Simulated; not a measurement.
**GaP (triplet): from Hartree-Fock to the top rungs, aug-cc-pVTZ**

Aim: climb from Hartree-Fock through coupled cluster and multireference methods for GaP (triplet) at one geometry and basis, and see what each rung misses.

Method: aug-cc-pVTZ, core rule «outside noble gas», up to 19 orbitals frozen; program: unnamed code, Gaussian basis.

The runs, in order: UHF; CCSD(T) on ROHF; CCSD(T) on UHF; BCCD(T) on ROHF; CCSDT(Q) on ROHF; CCSDT(Q) on UHF; CASSCF and MRCISD+Q, 8 electrons in 8 orbitals; CASSCF and NEVPT2, 8 electrons in 8 orbitals.

6 further runs of the same task are left out: 3 for a known fault of the program, 3 set aside as unsound or not needed.

**1. What is computed**

The geometry is a PBE0/def2-TZVPD stationary point (not a proven minimum) of the parent state, kept for this charge and spin. No spin-orbit coupling is included. The filled d shell of Ga may be among the frozen orbitals whatever the setting's name suggests; the logs give the count.

2 atoms, charge 0, spin multiplicity 3.

Atoms are counted from 1 here; the program's logs count them from 0.

Bond lengths: P1–Ga2 2.129 Å.

Geometry (Å):

```tsv
atom	x (Å)	y (Å)	z (Å)
P1	0.00000	0.00000	0.00000
Ga2	0.00000	0.00000	2.12930
```

In the tables R marks a restricted open-shell determinant and U an unrestricted one; 'valence' is the active space of 8 electrons in 8 orbitals; energies count from the table's Hartree-Fock row.

**2. UHF**

in.yaml reads:

```yaml
crystal:
  periodic: [false, false, false]
  atoms:
    - {symbol: P, position_ang: [0.000000, 0.000000, 0.000000]}
    - {symbol: Ga, position_ang: [0.000000, 0.000000, 2.129300]}
basis:
  gaussian: {orbitals: aug-cc-pVTZ}
magnetization: {spin_polarized: true, initial_magnetization: 2}
hamiltonian: {xc: hf}
output: {orbitals: {seedname: orbitals}}
```

Launch:

```bash
dft run in.yaml --threads 1 --pin off --events-out ev --progress --plain --max-ram 4096MiB --backend cpu
```

The log of the run:

```text
Functional definition: HF
  name "HF"
  cite "Fock, Z. Phys. 61, 126 (1930) doi:10.1007/BF01340294"
  parent pbe
  exchange = exact_x
  correlation = 0
968 factors; their error is unknown
mean field evaluation 1: about -61604.2816 eV, gradient 9.1e0 eV
mean field evaluation 2: about -61604.9584 eV, gradient 4.9e0 eV
mean field evaluation 4: about -61605.1845 eV, gradient 6.1e-1 eV
mean field evaluation 8: about -61605.1923 eV, gradient 1.2e-1 eV
mean field evaluation 16: about -61605.4264 eV, gradient 9.2e0 eV
mean field evaluation 32: about -61604.2816 eV, gradient 9.1e0 eV
mean field evaluation 64: about -61606.0735 eV, gradient 3.8e0 eV
mean field evaluation 96: about -61605.7167 eV, gradient 2.3e0 eV
mean field evaluation 128: about -61606.3992 eV, gradient 1.0e-1 eV
mean field evaluation 160: about -61606.3627 eV, gradient 1.3e0 eV
mean field evaluation 192: about -61606.4107 eV, gradient 8.7e-6 eV
mean field -61606.41067977 eV, -2263.9938341565 hartree, gradient 8.7e-6 eV, S^2 2.195826; 7 other end points of the search recorded, 0 dependent functions left out
reference -61606.41067977 eV, -2263.9938341565 hartree; 24, 22 occupied and 85, 87 virtual orbitals, 968 factors
Total energy: -61606.41067977 eV, -2263.9938341565 hartree
```

Run time: 16 s. Hardware: 1 thread of AMD EPYC 7R13, shared host; peak memory 0.36 GiB.

From the report: ⟨S²⟩ of the determinant 2.196 (pure triplet: 2.00).

**3. CCSD(T) on ROHF**

in.yaml reads:

```yaml
crystal:
  periodic: [false, false, false]
  atoms:
    - {symbol: P, position_ang: [0.000000, 0.000000, 0.000000]}
    - {symbol: Ga, position_ang: [0.000000, 0.000000, 2.129300]}
basis:
  gaussian: {orbitals: aug-cc-pVTZ}
magnetization: {spin_polarized: false, initial_magnetization: 2}
correlation: {method: ccsd_t, electrons: outside_noble_gas}
output: {forces: true}
```

Launch:

```bash
dft run in.yaml --threads 2 --pin off --events-out ev --progress --plain --max-ram 24576MiB --backend cuda --devices 0, --max-vram 18GiB
```

The log of the run:

```text
Functional definition: HF
  name "HF"
  cite "Fock, Z. Phys. 61, 126 (1930) doi:10.1007/BF01340294"
  parent pbe
  exchange = exact_x
  correlation = 0
671 factors; integrals over basis functions are off by at most 1.1e-3 eV
mean field evaluation 1: about -61605.4185 eV, gradient 9.7e0 eV
mean field evaluation 2: about -61605.4741 eV, gradient 9.8e0 eV
mean field evaluation 4: about -61606.0801 eV, gradient 1.4e0 eV
mean field evaluation 8: about -61606.0974 eV, gradient 2.2e-1 eV
mean field evaluation 16: about -61605.6780 eV, gradient 7.8e0 eV
mean field evaluation 32: about -61606.1008 eV, gradient 2.2e-3 eV
mean field evaluation 64: about -61600.0062 eV, gradient 2.1e1 eV
mean field evaluation 96: about -61600.0062 eV, gradient 2.1e1 eV
mean field evaluation 128: about -61606.0947 eV, gradient 6.4e-1 eV
mean field evaluation 160: about -61602.8510 eV, gradient 2.2e0 eV
mean field evaluation 192: about -61599.3346 eV, gradient 1.1e0 eV
mean field evaluation 224: about -61601.8048 eV, gradient 7.9e-2 eV
mean field evaluation 256: about -61598.9380 eV, gradient 4.7e0 eV
mean field evaluation 288: about -61606.1929 eV, gradient 7.1e-1 eV
mean field evaluation 320: about -61602.9049 eV, gradient 5.6e-1 eV
mean field evaluation 352: about -61601.8011 eV, gradient 1.1e0 eV
mean field evaluation 384: about -61598.0614 eV, gradient 1.7e1 eV
mean field evaluation 416: about -61606.1008 eV, gradient 3.8e-3 eV
mean field evaluation 448: about -61601.8048 eV, gradient 3.1e-3 eV
mean field evaluation 480: about -61602.7344 eV, gradient 2.1e-3 eV
mean field evaluation 512: about -61602.5099 eV, gradient 8.9e-3 eV
mean field evaluation 544: about -61602.0312 eV, gradient 2.4e-1 eV
mean field evaluation 576: about -61602.0316 eV, gradient 3.9e-3 eV
mean field evaluation 608: about -61602.3623 eV, gradient 1.5e0 eV
mean field evaluation 640: about -61601.6190 eV, gradient 1.3e1 eV
mean field evaluation 672: about -61599.1139 eV, gradient 2.3e0 eV
mean field evaluation 704: about -61599.3643 eV, gradient 9.5e-1 eV
mean field -61606.19765596 eV, -2263.9860056758 hartree, gradient 6.6e-6 eV, S^2 2.000000; 11 other end points of the search recorded, 0 dependent functions left out
mean field evaluation 736: about -61606.3306 eV, gradient 6.1e-1 eV
mean field evaluation 768: about -61606.3604 eV, gradient 1.4e0 eV
mean field evaluation 800: about -61606.2982 eV, gradient 1.7e0 eV
mean field evaluation 832: about -61606.3422 eV, gradient 8.7e-3 eV
determinant -61606.19765596 eV, -2263.9860056758 hartree, with singles and doubles -61611.24617897 eV, -2264.1715354747 hartree
determinant -61606.10078206 eV, -2263.9824456257 hartree, with singles and doubles -61611.54999796 eV, -2264.1827006167 hartree
determinant -61602.90837356 eV, -2263.8651267773 hartree, with singles and doubles -61608.47609120 eV, -2264.0697366265 hartree
determinant -61602.73437268 eV, -2263.8587323630 hartree, with singles and doubles -61608.36546772 eV, -2264.0656712889 hartree
determinant -61606.19765596 eV, -2263.9860056758 hartree, with singles and doubles -61611.17862511 eV, -2264.1690529159 hartree
determinant -61606.10078206 eV, -2263.9824456257 hartree, with singles and doubles -61611.47616592 eV, -2264.1799873390 hartree
19 core orbitals not correlated: weight in the atoms' cores, before any rotation towards them, 0.996 or more for the frozen orbitals, at most 0.004 for the correlated occupied ones
reference -61606.10078206 eV, -2263.9824456257 hartree; 5, 3 occupied and 85, 87 virtual orbitals, 671 factors
second order -4.67150290 eV of doubles, -0.12574811 eV of singles
cycle   1  -5.37538501 eV  change   -1.2e-6 eV  update   3.0e-6
cycle   2  -5.37538521 eV  change   -2.0e-7 eV  update   2.0e-6
cycle   3  -5.37538540 eV  change   -1.9e-7 eV  update   1.3e-6
cycle   4  -5.37538523 eV  change    1.7e-7 eV  update   4.6e-7
cycle   5  -5.37538535 eV  change   -1.2e-7 eV  update   1.9e-7
perturbative correction -0.33692760 eV, -0.0123818610 hartree
the calculation of the forces begins
Total energy: -61611.81309501 eV, -2264.1923692546 hartree
Atom 0 at     0.000000     0.000000     0.000000 Å, force    -0.000000     0.000000    -2.012456 eV/Å
Atom 1 at     0.000000     0.000000     2.129300 Å, force     0.000000    -0.000000     2.012456 eV/Å
Dipole moment:    -0.000000     0.000000     0.430780 e Å
```

Wall time 25 s (1 × H100 (card shared with other runs) with 2 threads of AMD EPYC 7R13, shared host); peak host memory 0.98 GiB.

From the report: correlation -5.7123 eV; T1 0.029; largest double amplitude 0.05.

**4. CCSD(T) on UHF**

Changes to in.yaml since step 3:

```diff
@@ -7,3 +7,3 @@
   gaussian: {orbitals: aug-cc-pVTZ}
-magnetization: {spin_polarized: false, initial_magnetization: 2}
+magnetization: {spin_polarized: true, initial_magnetization: 2}
 correlation: {method: ccsd_t, electrons: outside_noble_gas}
```

Same command.

The log of the run:

```text
Functional definition: HF
  name "HF"
  cite "Fock, Z. Phys. 61, 126 (1930) doi:10.1007/BF01340294"
  parent pbe
  exchange = exact_x
  correlation = 0
671 factors; integrals over basis functions are off by at most 1.1e-3 eV
mean field evaluation 1: about -61605.3703 eV, gradient 9.1e0 eV
mean field evaluation 2: about -61605.4284 eV, gradient 9.1e0 eV
mean field evaluation 4: about -61606.2920 eV, gradient 1.6e0 eV
mean field evaluation 8: about -61606.3391 eV, gradient 2.4e-1 eV
mean field evaluation 16: about -61606.3422 eV, gradient 5.5e-6 eV
mean field evaluation 32: about -61606.4116 eV, gradient 2.0e-6 eV
mean field evaluation 64: about -61606.3422 eV, gradient 5.5e-5 eV
mean field evaluation 96: about -61606.3075 eV, gradient 2.2e0 eV
mean field evaluation 128: about -61604.7627 eV, gradient 6.8e0 eV
mean field evaluation 160: about -61606.3422 eV, gradient 2.2e-4 eV
mean field evaluation 192: about -61598.1178 eV, gradient 1.5e1 eV
mean field evaluation 224: about -61606.3605 eV, gradient 6.9e-1 eV
mean field evaluation 256: about -61604.3540 eV, gradient 1.1e-3 eV
mean field evaluation 288: about -61600.2253 eV, gradient 5.8e0 eV
mean field evaluation 320: about -61606.2588 eV, gradient 2.2e0 eV
mean field evaluation 352: about -61602.2829 eV, gradient 9.8e0 eV
mean field evaluation 384: about -61603.1705 eV, gradient 1.3e0 eV
mean field evaluation 416: about -61603.0906 eV, gradient 6.4e-1 eV
mean field evaluation 448: about -61604.3539 eV, gradient 3.6e-2 eV
mean field evaluation 480: about -61603.9276 eV, gradient 7.5e-2 eV
mean field evaluation 512: about -61602.8284 eV, gradient 5.8e-1 eV
mean field evaluation 544: about -61602.0174 eV, gradient 3.9e-1 eV
mean field evaluation 576: about -61602.0228 eV, gradient 5.6e-2 eV
mean field evaluation 608: about -61602.9543 eV, gradient 9.4e0 eV
mean field evaluation 640: about -61606.3422 eV, gradient 1.9e-2 eV
mean field evaluation 672: about -61603.9280 eV, gradient 6.7e-2 eV
mean field evaluation 704: about -61604.3528 eV, gradient 1.6e-1 eV
mean field evaluation 736: about -61604.7781 eV, gradient 4.3e0 eV
mean field evaluation 768: about -61606.3410 eV, gradient 9.3e-2 eV
mean field evaluation 800: about -61603.9024 eV, gradient 3.6e0 eV
mean field evaluation 832: about -61603.9277 eV, gradient 7.2e-4 eV
mean field evaluation 864: about -61599.4159 eV, gradient 1.3e0 eV
mean field evaluation 896: about -61600.7869 eV, gradient 3.9e0 eV
mean field evaluation 928: about -61601.1043 eV, gradient 5.6e-3 eV
mean field -61606.41162725 eV, -2263.9938689760 hartree, gradient 2.1e-6 eV, S^2 2.195826; 16 other end points of the search recorded, 0 dependent functions left out
determinant -61606.41162725 eV, -2263.9938689760 hartree, with singles and doubles -61611.35331141 eV, -2264.1754725192 hartree
determinant -61606.35087570 eV, -2263.9916363976 hartree, with singles and doubles -61611.24946997 eV, -2264.1716564168 hartree
determinant -61606.34219278 eV, -2263.9913173062 hartree, with singles and doubles -61611.56093349 eV, -2264.1831024897 hartree
determinant -61604.35398884 eV, -2263.9182521588 hartree, with singles and doubles -61608.57927867 eV, -2264.0735286962 hartree
determinant -61603.92773883 eV, -2263.9025877600 hartree, with singles and doubles -61608.49392618 eV, -2264.0703920502 hartree
determinant -61606.41162725 eV, -2263.9938689760 hartree, with singles and doubles -61611.43132732 eV, -2264.1783395511 hartree
determinant -61606.35087570 eV, -2263.9916363976 hartree, with singles and doubles -61611.18617881 eV, -2264.1693305093 hartree
determinant -61606.34219278 eV, -2263.9913173062 hartree, with singles and doubles -61611.49649774 eV, -2264.1807345196 hartree
19 core orbitals not correlated: weight in the atoms' cores, before any rotation towards them, 0.995 or more for the frozen orbitals, at most 0.005 for the correlated occupied ones
reference -61606.34219278 eV, -2263.9913173062 hartree; 5, 3 occupied and 85, 87 virtual orbitals, 671 factors
second order -4.46703016 eV of doubles, -0.00000000 eV of singles
cycle   1  -5.15430523 eV  change   -2.8e-7 eV  update   3.1e-6
cycle   2  -5.15430404 eV  change    1.2e-6 eV  update   2.5e-6
cycle   3  -5.15430327 eV  change    7.7e-7 eV  update   1.8e-6
cycle   4  -5.15430307 eV  change    2.0e-7 eV  update   1.3e-6
cycle   5  -5.15430323 eV  change   -1.6e-7 eV  update   1.1e-6
cycle   6  -5.15430365 eV  change   -4.2e-7 eV  update   9.0e-7
perturbative correction -0.32029112 eV, -0.0117704814 hartree
the calculation of the forces begins
Total energy: -61611.81678755 eV, -2264.1925049531 hartree
Atom 0 at     0.000000     0.000000     0.000000 Å, force     0.000000     0.000000    -2.005166 eV/Å
Atom 1 at     0.000000     0.000000     2.129300 Å, force    -0.000000    -0.000000     2.005166 eV/Å
Dipole moment:     0.000012    -0.000000     0.432444 e Å
```

It took 21 s on 1 × H100 (card shared with other runs) with 2 threads of AMD EPYC 7R13, shared host; peak host memory 0.97 GiB.

From the report: ⟨S²⟩ of the determinant 2.042 (pure triplet: 2.00); correlation -5.4746 eV; T1 0.027; largest double amplitude 0.04.

**5. BCCD(T) on ROHF**

in.yaml reads:

```yaml
crystal:
  periodic: [false, false, false]
  atoms:
    - {symbol: P, position_ang: [0.000000, 0.000000, 0.000000]}
    - {symbol: Ga, position_ang: [0.000000, 0.000000, 2.129300]}
basis:
  gaussian: {orbitals: aug-cc-pVTZ}
magnetization: {spin_polarized: false, initial_magnetization: 2}
correlation: {method: bccd_t, electrons: outside_noble_gas}
```

Same command.

The log of the run:

```text
Functional definition: HF
  name "HF"
  cite "Fock, Z. Phys. 61, 126 (1930) doi:10.1007/BF01340294"
  parent pbe
  exchange = exact_x
  correlation = 0
671 factors; integrals over basis functions are off by at most 1.1e-3 eV
mean field evaluation 1: about -61605.4185 eV, gradient 9.7e0 eV
mean field evaluation 2: about -61605.4741 eV, gradient 9.8e0 eV
mean field evaluation 4: about -61606.0801 eV, gradient 1.4e0 eV
mean field evaluation 8: about -61606.0974 eV, gradient 2.2e-1 eV
mean field evaluation 16: about -61605.6780 eV, gradient 7.8e0 eV
mean field evaluation 32: about -61606.1008 eV, gradient 2.2e-3 eV
mean field evaluation 64: about -61600.0062 eV, gradient 2.1e1 eV
mean field evaluation 96: about -61600.0062 eV, gradient 2.1e1 eV
mean field evaluation 128: about -61606.0947 eV, gradient 6.4e-1 eV
mean field evaluation 160: about -61602.8510 eV, gradient 2.2e0 eV
mean field evaluation 192: about -61599.3346 eV, gradient 1.1e0 eV
mean field evaluation 224: about -61601.8048 eV, gradient 7.9e-2 eV
mean field evaluation 256: about -61598.9380 eV, gradient 4.7e0 eV
mean field evaluation 288: about -61606.1929 eV, gradient 7.1e-1 eV
mean field evaluation 320: about -61602.9049 eV, gradient 5.6e-1 eV
mean field evaluation 352: about -61601.8011 eV, gradient 1.1e0 eV
mean field evaluation 384: about -61598.0614 eV, gradient 1.7e1 eV
mean field evaluation 416: about -61606.1008 eV, gradient 3.8e-3 eV
mean field evaluation 448: about -61601.8048 eV, gradient 3.1e-3 eV
mean field evaluation 480: about -61602.7344 eV, gradient 2.1e-3 eV
mean field evaluation 512: about -61602.5099 eV, gradient 8.9e-3 eV
mean field evaluation 544: about -61602.0312 eV, gradient 2.4e-1 eV
mean field evaluation 576: about -61602.0316 eV, gradient 3.9e-3 eV
mean field evaluation 608: about -61602.3623 eV, gradient 1.5e0 eV
mean field evaluation 640: about -61601.6190 eV, gradient 1.3e1 eV
mean field evaluation 672: about -61599.1139 eV, gradient 2.3e0 eV
mean field evaluation 704: about -61599.3643 eV, gradient 9.5e-1 eV
mean field -61606.19765596 eV, -2263.9860056758 hartree, gradient 6.6e-6 eV, S^2 2.000000; 11 other end points of the search recorded, 0 dependent functions left out
mean field evaluation 736: about -61606.3306 eV, gradient 6.1e-1 eV
mean field evaluation 768: about -61606.3604 eV, gradient 1.4e0 eV
mean field evaluation 800: about -61606.2982 eV, gradient 1.7e0 eV
mean field evaluation 832: about -61606.3422 eV, gradient 8.7e-3 eV
determinant -61606.19765596 eV, -2263.9860056758 hartree, with singles and doubles -61611.24617897 eV, -2264.1715354747 hartree
determinant -61606.10078206 eV, -2263.9824456257 hartree, with singles and doubles -61611.54999796 eV, -2264.1827006167 hartree
determinant -61602.90837356 eV, -2263.8651267773 hartree, with singles and doubles -61608.47609120 eV, -2264.0697366265 hartree
determinant -61602.73437268 eV, -2263.8587323630 hartree, with singles and doubles -61608.36546772 eV, -2264.0656712889 hartree
determinant -61606.19765596 eV, -2263.9860056758 hartree, with singles and doubles -61611.17862511 eV, -2264.1690529159 hartree
determinant -61606.10078206 eV, -2263.9824456257 hartree, with singles and doubles -61611.47616592 eV, -2264.1799873390 hartree
19 core orbitals not correlated: weight in the atoms' cores, before any rotation towards them, 0.996 or more for the frozen orbitals, at most 0.004 for the correlated occupied ones
reference -61606.10078206 eV, -2263.9824456257 hartree; 5, 3 occupied and 85, 87 virtual orbitals, 671 factors
second order -4.67150290 eV of doubles, -0.12574811 eV of singles
cycle   1  -5.37064465 eV  change    4.7e-3 eV  update   1.1e-2
cycle   2  -5.37222843 eV  change   -1.6e-3 eV  update   3.5e-3
cycle   3  -5.37192912 eV  change    3.0e-4 eV  update   1.5e-3
cycle   4  -5.37119365 eV  change    7.4e-4 eV  update   5.6e-4
cycle   5  -5.37129156 eV  change   -9.8e-5 eV  update   3.4e-4
cycle   6  -5.37130799 eV  change   -1.6e-5 eV  update   2.0e-4
cycle   7  -5.37131517 eV  change   -7.2e-6 eV  update   8.7e-5
cycle   8  -5.37133261 eV  change   -1.7e-5 eV  update   3.0e-5
cycle   9  -5.37133588 eV  change   -3.3e-6 eV  update   1.3e-5
cycle  10  -5.37133740 eV  change   -1.5e-6 eV  update   6.0e-6
perturbative correction -0.33879573 eV, -0.0124505133 hartree
Total energy: -61611.81091518 eV, -2264.1922891474 hartree
```

Run time: 17 s. Hardware: 1 × H100 (card shared with other runs) with 2 threads of AMD EPYC 7R13, shared host; peak host memory 0.81 GiB.

From the report: correlation -5.7101 eV; largest double amplitude 0.04.

(Part 1 of 2 ends here.)
